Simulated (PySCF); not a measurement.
# o-cresol (C₇H₈O): NMR shifts and electronic excitations in gas and solvents

Aim: compute the NMR shifts and electronic excitations of o-cresol (C₇H₈O) (`Cc1ccccc1O`), and see what a dielectric continuum does where one was used.

Programs: PySCF 2.14.0, with density-fitted response routines of our own. Each step states its level of theory. These are calculated values for one molecule, in the gas phase or a continuum, unless marked as measured. Atoms count from 0, in the outputs and in this text.

**Measured values to compare with.**

From Muller, Mokrushina, Arlt, J. Chem. Eng. Data 57 (2012) 1231, supporting information: dipole moment (phase not stated) 1.451 D.

How close the calculation comes is told below.

## 1. Starting geometry

16 atoms, charge 0, multiplicity 1; geometry from: GFN2-xTB.

Bonds of the start (Å): C0–C1 1.50, C1–C2 1.39, C2–C3 1.38, C3–C4 1.38, C4–C5 1.38, C5–C6 1.39, C6–O7 1.36, C6–C1 1.40, C0–H8 1.09, C0–H9 1.09, C0–H10 1.09, C2–H11 1.08, C3–H12 1.08, C4–H13 1.08, C5–H14 1.08, O7–H15 0.96.

## 2. Geometry optimisation at PBE0-D3(BJ)/def2-SVP

What the job is given:

```
{"job": {"xc": "PBE0", "basis": "def2-SVP", "d3": "d3bj", "grid": 1, "kind": "geom"}, "charge": 0, "multiplicity": 1}
C     -1.941047    -0.705470    -0.478954
C     -0.523662    -0.306826    -0.171393
C      0.526400    -1.190578    -0.370486
C      1.833237    -0.832157    -0.091420
C      2.107101     0.433589     0.396759
C      1.077868     1.331312     0.603187
C     -0.234347     0.968917     0.322404
O     -1.207992     1.896304     0.547363
H     -2.374976    -0.058665    -1.243977
H     -1.969607    -1.726163    -0.850245
H     -2.567455    -0.655982     0.413838
H      0.312451    -2.178657    -0.752409
H      2.633323    -1.538454    -0.254189
H      3.123266     0.723784     0.618081
H      1.265404     2.323434     0.982595
H     -2.067564     1.524556     0.317435
```

Log:

```text
step   0  E = -346.14796230  max force = 0.011271
step   1  E = -346.14942402  max force = 0.001611
step   2  E = -346.14943950  max force = 0.000514
step   3  E = -346.14943545  max force = 0.001139
step   4  E = -346.14944188  max force = 0.000203
optimisation converged
```

It took 47 s on 1 thread, shared host.

The steps of the relaxation:

```csv
step,energy from step 0 (eV),largest force component (eV/Å)
0,0.0000,0.5796
1,-0.0398,0.0828
2,-0.0402,0.0264
3,-0.0401,0.0586
4,-0.0403,0.0104
```

Close pairs (by a distance rule), those that changed most:

| bond | before (Å) | after (Å) | change (Å) |
| --- | --- | --- | --- |
| C0–H8 | 1.092 | 1.105 | +0.013 |
| C5–H14 | 1.079 | 1.092 | +0.013 |
| C0–H10 | 1.092 | 1.105 | +0.013 |
| C2–H11 | 1.081 | 1.094 | +0.013 |
| C4–H13 | 1.080 | 1.093 | +0.013 |
| C3–H12 | 1.080 | 1.092 | +0.012 |
| C0–H9 | 1.087 | 1.098 | +0.012 |
| C6–O7 | 1.363 | 1.352 | -0.011 |

The end geometry stands in the next job.

| at the end point | value |
| --- | --- |
| point group (found at 0.08 Å tolerance) | Cs |
| rotational constants (GHz, main isotopes) | 3.283, 2.202, 1.329 |
| dipole moment (D) | 1.75 |

## 3. NMR shieldings: PBE0/pcSseg-1 in acetone

What the job is given:

```
{"job": {"kind": "nmr", "xc": "PBE0", "basis": "pcSseg-1", "solvent": "acetone", "pop": true}, "charge": 0, "multiplicity": 1}
C     -1.870250    -0.977957    -0.619528
C     -0.449949    -0.594315    -0.321912
C      0.616803    -1.470786    -0.536520
C      1.931861    -1.103427    -0.259901
C      2.192656     0.170784     0.242965
C      1.149274     1.062980     0.467117
C     -0.166117     0.685680     0.188418
O     -1.144020     1.588559     0.425966
H     -2.323525    -0.322155    -1.384292
H     -1.931016    -2.005645    -1.001732
H     -2.508898    -0.930636     0.280585
H      0.403044    -2.467829    -0.931781
H      2.747155    -1.807812    -0.436374
H      3.218313     0.475625     0.463881
H      1.328457     2.065529     0.859966
H     -1.994782     1.206139     0.188012
```

Method: GIAO PBE0/pcSseg-1 NMR shielding, non-relativistic, IEF-PCM acetone.

Log:

```text
coarse grid: 13648 points
cycle   1  E = -346.2210813589  dE =  1.304e+00  |g| = 5.912e-01  |ddm| = 3.890e+00
cycle   2  E = -346.1930954946  dE =  2.799e-02  |g| = 7.343e-01  |ddm| = 1.166e+00
cycle   3  E = -346.2910797965  dE = -9.798e-02  |g| = 9.415e-02  |ddm| = 6.696e-01
cycle   4  E = -346.2928682340  dE = -1.788e-03  |g| = 2.813e-02  |ddm| = 1.048e-01
cycle   5  E = -346.2930512685  dE = -1.830e-04  |g| = 7.680e-03  |ddm| = 3.335e-02
cycle   6  E = -346.2930635308  dE = -1.226e-05  |g| = 2.841e-03  |ddm| = 8.187e-03
cycle   7  E = -346.2930654501  dE = -1.919e-06  |g| = 4.988e-04  |ddm| = 2.524e-03
final grid: 132640 points
cycle   8  E = -346.3504970579  dE = -3.214e-05  |g| = 9.212e-03  |ddm| = 4.301e-02
cycle   9  E = -346.3504846094  dE =  1.245e-05  |g| = 1.243e-02  |ddm| = 1.921e-02
cycle  10  E = -346.3505161130  dE = -3.150e-05  |g| = 1.461e-03  |ddm| = 1.118e-02
cycle  11  E = -346.3505165392  dE = -4.262e-07  |g| = 1.109e-04  |ddm| = 1.246e-03
cycle  12  E = -346.3505165413  dE = -2.008e-09  |g| = 5.380e-05  |ddm| = 1.372e-04
cycle  13  E = -346.3505165418  dE = -5.883e-10  |g| = 2.516e-05  |ddm| = 6.866e-05
converged SCF energy = -346.3505165418

GIAO shielding tensors (ppm)
atom      isotropic    diamagn.    paramagn.     s11        s22        s33       span
  0 C      169.044     246.174     -77.131    159.229    160.343    187.559     28.331
  1 C       58.586     264.165    -205.579    -22.830     32.389    166.200    189.030
  2 C       48.110     251.061    -202.951    -55.326     42.817    156.839    212.165
  3 C       60.242     254.473    -194.231    -45.316     50.283    175.759    221.075
  4 C       50.770     253.768    -202.999    -57.474     36.221    173.561    231.035
  5 C       66.616     253.427    -186.810    -20.293     54.045    166.096    186.389
  6 C       23.512     251.045    -227.533    -68.466     17.934    121.069    189.535
  7 O      217.257     391.592    -174.336    162.951    222.482    266.338    103.387
  8 H       28.934      28.730       0.204     24.292     27.228     35.280     10.987
  9 H       28.857      28.847       0.010     23.617     28.044     34.909     11.292
 10 H       28.930      28.876       0.053     24.252     27.311     35.226     10.973
 11 H       23.790      31.751      -7.961     19.960     23.631     27.779      7.819
 12 H       24.183      29.849      -5.666     20.822     25.353     26.373      5.552
 13 H       23.811      29.537      -5.726     20.435     24.819     26.179      5.744
 14 H       24.188      30.418      -6.230     20.380     24.648     27.536      7.156
 15 H       26.188      33.614      -7.427     16.238     26.941     35.384     19.146
```

It took 23 s on 1 thread, shared host.

The references, computed at this level on geometries of the same kind, shield at (ppm): ¹H TMS 31.24, ¹³C TMS 185.4, ¹⁷O H2O 342.8. Their shielding less the atom's gives the shift. The references are single molecules in the same continuum, so shifts against H2O, NH3, PH3, H3PO4 or CFCl3 are not on the usual liquid scales and can be off by tens of ppm. Atoms listed in one row are averaged.

```csv
atoms,environment,σ (ppm),δ (ppm)
C6,aromatic carbon bearing oxygen,23.5,161.9
C2,aromatic CH,48.1,137.3
C4,aromatic CH,50.8,134.7
C1,substituted aromatic carbon,58.6,126.8
C3,aromatic CH,60.2,125.2
C5,aromatic CH,66.6,118.8
C0,methyl carbon on an aromatic ring,169.0,16.4
H11,hydrogen on an aromatic CH,23.79,7.45
H13,hydrogen on an aromatic CH,23.81,7.43
H12,hydrogen on an aromatic CH,24.18,7.06
H14,hydrogen on an aromatic CH,24.19,7.05
H15,hydrogen on a phenol-type oxygen,26.19,5.05
"H8, H9, H10",hydrogen on a methyl carbon on an aromatic ring,28.91,2.33
O7,phenol-type oxygen,217.3,125.5
```

Charges from the same density, by scheme (e):

| atoms | Mulliken | IAO | Hirshfeld | ESP fit |
| --- | --- | --- | --- | --- |
| C0 | -0.20 | -0.43 | -0.11 | -0.57 |
| C1 | -0.38 | -0.05 | -0.02 | 0.12 |
| C2 | -0.05 | -0.16 | -0.06 | -0.26 |
| C3 | -0.10 | -0.19 | -0.08 | -0.22 |
| C4 | -0.09 | -0.16 | -0.06 | -0.18 |
| C5 | -0.12 | -0.21 | -0.09 | -0.33 |
| C6 | 0.21 | 0.20 | 0.06 | 0.32 |
| O7 | -0.39 | -0.49 | -0.19 | -0.60 |

Mayer bond orders: C0–C1 1.07, C1–C2 1.44, C2–C3 1.43, C3–C4 1.42, C4–C5 1.45, C5–C6 1.40, C6–O7 1.11, C6–C1 1.28.

Ring of atoms C1, C2, C3, C4, C5, C6: NICS(0) -9.2, NICS(1) -11.1, NICS(1)zz -26.6 ppm (means of both faces).

## 4. Nuclear shieldings: PBE0/pcSseg-1 in chloroform

Settings changed since step 3:

```diff
@@ -1,2 +1,2 @@
-{"job": {"kind": "nmr", "xc": "PBE0", "basis": "pcSseg-1", "solvent": "acetone", "pop": true}, "charge": 0, "multiplicity": 1}
+{"job": {"kind": "nmr", "xc": "PBE0", "basis": "pcSseg-1", "solvent": "chloroform", "pop": false}, "charge": 0, "multiplicity": 1}
 C     -1.870250    -0.977957    -0.619528
```

Method: GIAO PBE0/pcSseg-1 NMR shielding, non-relativistic, IEF-PCM chloroform.

Log:

```text
coarse grid: 13648 points
cycle   1  E = -346.2172086072  dE =  1.308e+00  |g| = 5.950e-01  |ddm| = 3.891e+00
cycle   2  E = -346.1882886676  dE =  2.892e-02  |g| = 7.408e-01  |ddm| = 1.193e+00
cycle   3  E = -346.2884337031  dE = -1.001e-01  |g| = 9.552e-02  |ddm| = 6.829e-01
cycle   4  E = -346.2902705384  dE = -1.837e-03  |g| = 2.923e-02  |ddm| = 1.096e-01
cycle   5  E = -346.2904679786  dE = -1.974e-04  |g| = 8.135e-03  |ddm| = 3.614e-02
cycle   6  E = -346.2904818685  dE = -1.389e-05  |g| = 3.108e-03  |ddm| = 9.049e-03
cycle   7  E = -346.2904842047  dE = -2.336e-06  |g| = 5.985e-04  |ddm| = 2.869e-03
final grid: 132640 points
cycle   8  E = -346.3479347897  dE = -3.171e-05  |g| = 9.312e-03  |ddm| = 4.275e-02
cycle   9  E = -346.3479210776  dE =  1.371e-05  |g| = 1.272e-02  |ddm| = 1.982e-02
cycle  10  E = -346.3479542423  dE = -3.316e-05  |g| = 1.476e-03  |ddm| = 1.166e-02
cycle  11  E = -346.3479546818  dE = -4.395e-07  |g| = 1.215e-04  |ddm| = 1.295e-03
cycle  12  E = -346.3479546839  dE = -2.116e-09  |g| = 6.850e-05  |ddm| = 1.639e-04
cycle  13  E = -346.3479546850  dE = -1.084e-09  |g| = 2.693e-05  |ddm| = 8.608e-05
cycle  14  E = -346.3479546852  dE = -1.919e-10  |g| = 3.590e-06  |ddm| = 2.583e-05
converged SCF energy = -346.3479546852

GIAO shielding tensors (ppm)
atom      isotropic    diamagn.    paramagn.     s11        s22        s33       span
  0 C      168.900     246.353     -77.452    159.187    160.074    187.439     28.252
  1 C       59.551     264.285    -204.734    -22.273     34.820    166.106    188.380
  2 C       48.352     251.107    -202.756    -55.094     43.834    156.316    211.410
  3 C       60.227     254.426    -194.199    -45.294     50.616    175.359    220.652
  4 C       50.577     253.801    -203.225    -57.851     36.437    173.143    230.994
  5 C       66.299     253.412    -187.113    -20.659     53.552    166.005    186.664
  6 C       23.590     251.022    -227.432    -68.422     18.081    121.110    189.532
  7 O      216.739     391.079    -174.340    163.663    221.303    265.251    101.587
  8 H       28.998      28.861       0.137     24.391     27.282     35.319     10.928
  9 H       28.888      28.929      -0.041     23.676     28.083     34.905     11.229
 10 H       28.994      29.008      -0.013     24.352     27.365     35.265     10.913
 11 H       23.871      31.770      -7.899     20.061     23.681     27.872      7.811
 12 H       24.236      29.832      -5.596     20.884     25.375     26.450      5.566
 13 H       23.856      29.548      -5.692     20.504     24.819     26.244      5.740
 14 H       24.209      30.417      -6.208     20.404     24.646     27.576      7.172
 15 H       26.442      33.692      -7.250     16.544     27.286     35.496     18.952
```

Wall time 20 s (1 thread, shared host).

In short: δ C6 161.6, C2 136.8, C4 134.6, C1 125.6, H13 7.39, H11 7.38 ppm.

(Part 1 of 2 ends here.)
